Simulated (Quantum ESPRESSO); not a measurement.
# Zn3Ir (P1) in Quantum ESPRESSO: single point with PBE+rVV10

Aim: the single point of Zn3Ir with PBE+rVV10.

Everything below comes from runs of Quantum ESPRESSO 7.5. Logs are shortened: lines on timing, memory, paths and dates and some standing lists are left out, and cuts for length are marked.

**1. The structure**

The typed cell holds 4 atoms: a = 5.062 Å, b = 4.725 Å, c = 4.741 Å, α = 133.61°, β = 138.87°, γ = 63.87°.

The cell comes from a database or a generator and needn't be the stable form of this composition.

**2. Single point, PBE+rVV10**

Input file run.py:

```python
import numpy as np
from ase.calculators.espresso import Espresso, EspressoProfile
from ase.io import read

atoms = read('Zn3Ir.xyz')

input_data = {
    'control': {'calculation': 'scf', 'prefix': 'pwscf', 'outdir': './tmp', 'tprnfor': True, 'tstress': True, 'disk_io': 'nowf'},
    'system': {'ecutwfc': 36.0, 'ecutrho': 216.0, 'nbnd': 35, 'input_dft': 'sla+pw+pbx+pbc+vv10', 'occupations': 'smearing', 'smearing': 'fd', 'degauss': 0.00999582},
    'electrons': {'conv_thr': 8e-10, 'electron_maxstep': 120, 'mixing_beta': 0.5},
}
pseudopotentials = {'Zn': 'Zn.GGA_PBE-JTH.UPF', 'Ir': 'Ir.GGA_PBE-JTH.UPF'}
profile = EspressoProfile(command='pw.x', pseudo_dir='pseudo')
dft = Espresso(profile=profile, input_data=input_data, pseudopotentials=pseudopotentials, kpts=(7, 7, 9), koffset=(0, 0, 0))
atoms.calc = dft

print(f'energy {atoms.get_potential_energy():.8f} eV')
print('forces (eV/A)')
print(np.round(atoms.get_forces(), 6))
print('stress (eV/A^3, Voigt)')
print(np.round(atoms.get_stress(), 8))
print(f'Fermi level {dft.get_fermi_level():.4f} eV')
```

Input file Zn3Ir.xyz:

```xyz
4
Lattice="-1.9416435400 1.9421637300 4.2522710400 1.8569122800 -1.5809434800 4.0473351900 1.8703583800 1.5096583300 -4.0862732200" Properties=species:S:1:pos:R:3 pbc="T T T"
Zn    -0.0465801026      1.8187965351      2.1493342690
Zn     1.8562562355      0.0681445384      2.0753645572
Zn     1.8204887669      1.6802634936      0.0591855110
Ir     1.7690820895      1.8648210824      4.2063115794
```

Potentials or basis: JTH 2.0 PBE.

Run with:

```
OMP_NUM_THREADS=1 python run.py
```

Log:

```text
energy -21109.77920405 eV
forces (eV/A)
[[ 0.019449 -0.033765  0.158516]
 [-0.105401 -0.005268 -0.279314]
 [-0.054579  0.024196  0.046125]
 [ 0.140531  0.014838  0.074672]]
stress (eV/A^3, Voigt)
[-0.05145539 -0.0619435  -0.00527298  0.05296117 -0.01026133 -0.04135566]
Fermi level 17.3155 eV
```

espresso.pwi:

```text
&CONTROL
   calculation      = 'scf'
   tstress          = .true.
   tprnfor          = .true.
   outdir           = './tmp'
   prefix           = 'pwscf'
   disk_io          = 'nowf'
   pseudo_dir       = 'pseudo'
/
&SYSTEM
   nbnd             = 35
   ecutwfc          = 36.0
   ecutrho          = 216.0
   occupations      = 'smearing'
   degauss          = 0.00999582
   smearing         = 'fd'
   input_dft        = 'sla+pw+pbx+pbc+vv10'
   ntyp             = 2
   nat              = 4
   ibrav            = 0
/
&ELECTRONS
   electron_maxstep = 120
   conv_thr         = 8e-10
   mixing_beta      = 0.5
/
&IONS
/
&CELL
/
&FCP
/
&RISM
/
ATOMIC_SPECIES
Zn 65.38 Zn.GGA_PBE-JTH.UPF
Ir 192.217 Ir.GGA_PBE-JTH.UPF

K_POINTS automatic
7 7 9  0 0 0

CELL_PARAMETERS angstrom
-1.94164354000000 1.94216373000000 4.25227104000000
1.85691228000000 -1.58094348000000 4.04733519000000
1.87035838000000 1.50965833000000 -4.08627322000000

ATOMIC_POSITIONS angstrom
Zn -0.0465801026 1.8187965351 2.1493342690  
Zn 1.8562562355 0.0681445384 2.0753645572  
Zn 1.8204887669 1.6802634936 0.0591855110  
Ir 1.7690820895 1.8648210824 4.2063115794
```

espresso.pwo:

```text
This program is part of the open-source Quantum ESPRESSO suite
     for quantum simulation of materials; please cite
         "P. Giannozzi et al., J. Phys.:Condens. Matter 21 395502 (2009);
         "P. Giannozzi et al., J. Phys.:Condens. Matter 29 465901 (2017);
         "P. Giannozzi et al., J. Chem. Phys. 152 154105 (2020);
     in publications or presentations arising from this work. More details at

Warning: card &CELL ignored
Warning: card &FCP ignored
Warning: card &RISM ignored

     file Zn.GGA_PBE-JTH.UPF: wavefunction(s)  0S 0P 0P 3D 0D renormalized
     file Ir.GGA_PBE-JTH.UPF: wavefunction(s)  0S 5P 0P 5D 0D renormalized

     IMPORTANT: XC functional enforced from input :
     Exchange-correlation= SLA+PW+PBX+PBC+VV10
                           (   1   4   3   4  26   0   0)
     Any further DFT definition will be discarded
     Please, verify this is what you really want

     G-vector sticks info
     --------------------
     sticks:   dense  smooth     PW     G-vecs:    dense   smooth      PW
     Sum        1315     879    313                19265    10489    2277

     Using Slab Decomposition

     bravais-lattice index     =            0
     lattice parameter (alat)  =       9.5658  a.u.
     unit-cell volume          =     359.3712 (a.u.)^3
     number of atoms/cell      =            4
     number of atomic types    =            2
     number of electrons       =        51.00
     number of Kohn-Sham states=           35
     kinetic-energy cutoff     =      36.0000  Ry
     charge density cutoff     =     216.0000  Ry
     scf convergence threshold =      8.0E-10
     mixing beta               =       0.5000
     number of iterations used =            8  plain     mixing
     Exchange-correlation= SLA+PW+PBX+PBC+VV10
                           (   1   4   3   4  26   0   0)

     celldm(1)=   9.565783  celldm(2)=   0.000000  celldm(3)=   0.000000
     celldm(4)=   0.000000  celldm(5)=   0.000000  celldm(6)=   0.000000

     crystal axes: (cart. coord. in units of alat)
               a(1) = (  -0.383573   0.383676   0.840039 )
               a(2) = (   0.366834  -0.312316   0.799553 )
[... 40 lines left out ...]

   Cartesian axes

     site n.     atom                  positions (alat units)
         1        Zn     tau(   1) = (  -0.0092019   0.3593043   0.4246023  )
         2        Zn     tau(   2) = (   0.3667045   0.0134620   0.4099895  )
         3        Zn     tau(   3) = (   0.3596386   0.3319370   0.0116921  )
         4        Ir     tau(   4) = (   0.3494832   0.3683965   0.8309593  )

     number of k points=   221  Fermi-Dirac smearing, width (Ry)=  0.0100

     Number of k-points >= 100: set verbosity='high' to print them.

     Dense  grid:    19265 G-vectors     FFT dimensions: (  45,  45,  45)

     Smooth grid:    10489 G-vectors     FFT dimensions: (  40,  36,  36)

     Initial potential from superposition of free atoms

     starting charge      50.9994, renormalised to      51.0000

Carrying out rVV10 run using the following parameters:
Nqs =      20    Nr_points =    1024   r_max =   100.000
b_value =  6.30000    beta =  0.00901
     q_mesh =  0.00010000  0.00030000  0.00058939  0.00100810
               0.00161396  0.00249058  0.00375900  0.00559430
               0.00824984  0.01209221  0.01765183  0.02569619
               0.03733578  0.05417739  0.07854596  0.11380545
               0.16482331  0.23864234  0.34545298  0.50000000

Gradients computed in Reciprocal space

     Starting wfcs are   72 randomized atomic wfcs

     Self-consistent Calculation

     iteration #  1     ecut=    36.00 Ry     beta= 0.50
     Davidson diagonalization with overlap
     ethr =  1.00E-02,  avg # of iterations =  9.1

     Threshold (ethr) on eigenvalues was too large:
     Diagonalizing with lowered threshold

     Davidson diagonalization with overlap
     ethr =  3.89E-04,  avg # of iterations =  5.0

     total energy              =   -1551.45058679 Ry
     estimated scf accuracy    <       0.20743365 Ry
[... 76 lines left out ...]
     iteration # 12     ecut=    36.00 Ry     beta= 0.50
     Davidson diagonalization with overlap
     ethr =  1.94E-11,  avg # of iterations =  3.4

     End of self-consistent calculation

     Number of k-points >= 100: set verbosity='high' to print the bands.

     the Fermi energy is    17.3155 ev

!    total energy              =   -1551.54028978 Ry
     total all-electron energy =     -1551.540290 Ry
     estimated scf accuracy    <          7.7E-10 Ry
     smearing contrib. (-TS)   =      -0.00516891 Ry
     internal energy E=F+TS    =   -1551.53512087 Ry

     The total energy is F=E-TS. E is the sum of the following terms:
     one-electron contribution =    -163.36316787 Ry
     hartree contribution      =      92.89599779 Ry
     xc contribution           =     -65.16552063 Ry
     ewald contribution        =    -420.76063184 Ry
     one-center paw contrib.   =    -995.14179831 Ry

     convergence has been achieved in  12 iterations

     Forces acting on atoms (cartesian axes, Ry/au):

     atom    1 type  1   force =     0.00075646   -0.00131326    0.00616531
     atom    2 type  1   force =    -0.00409943   -0.00020490   -0.01086358
     atom    3 type  1   force =    -0.00212280    0.00094106    0.00179399
     atom    4 type  2   force =     0.00546577    0.00057709    0.00290429

     Total force =     0.014914     Total SCF correction =     0.000047

     Computing stress (Cartesian axis) and pressure

          total   stress  (Ry/bohr**3)                   (kbar)     P=       63.38
   0.00056042   0.00045042   0.00011176           82.44       66.26       16.44
   0.00045042   0.00067465  -0.00057682           66.26       99.24      -84.85
   0.00011176  -0.00057682   0.00005743           16.44      -84.85        8.45

=------------------------------------------------------------------------------=
   JOB DONE.
=------------------------------------------------------------------------------=
```

Run time: 2.8 min. Hardware: 1 thread of AMD EPYC 9R45 (Zen 5), shared host; peak memory 0.28 GiB.

Results:

```yaml
Free_energy: -21109.7811 eV
Largest_force: 0.299 eV/Å
Band_gap_on_the_k_mesh: none (metal or under the smearing width)
```

Forces on the atoms (eV/Å):
```
Zn   0.019 -0.034  0.159
Zn  -0.105 -0.005 -0.279
Zn  -0.055  0.024  0.046
Ir   0.141  0.015  0.075
```

Levels at points of the mesh, in eV from the Fermi level:
| k point | band 23 | band 24 | band 25 | band 26 | band 27 | band 28 | band 29 | band 30 |
| --- | --- | --- | --- | --- | --- | --- | --- | --- |
| (0.00, 0.00, 0.00) | -2.07 | -1.76 | -0.84 | 3.54 | 3.74 | 4.33 | 4.61 | 5.25 |

Caveat: rVV10's parameter b was fitted to another functional; the cutoff is too short for stress, so the log's stress isn't used; the cutoff is low for these files, which shifts pressure and relaxed volume; the cutoff lies well under what these potentials need, so the values aren't converged; pairwise dispersion overbinds metals, which lowers pressure and volume. Spin-orbit coupling is left out, which matters for the levels of Ir.
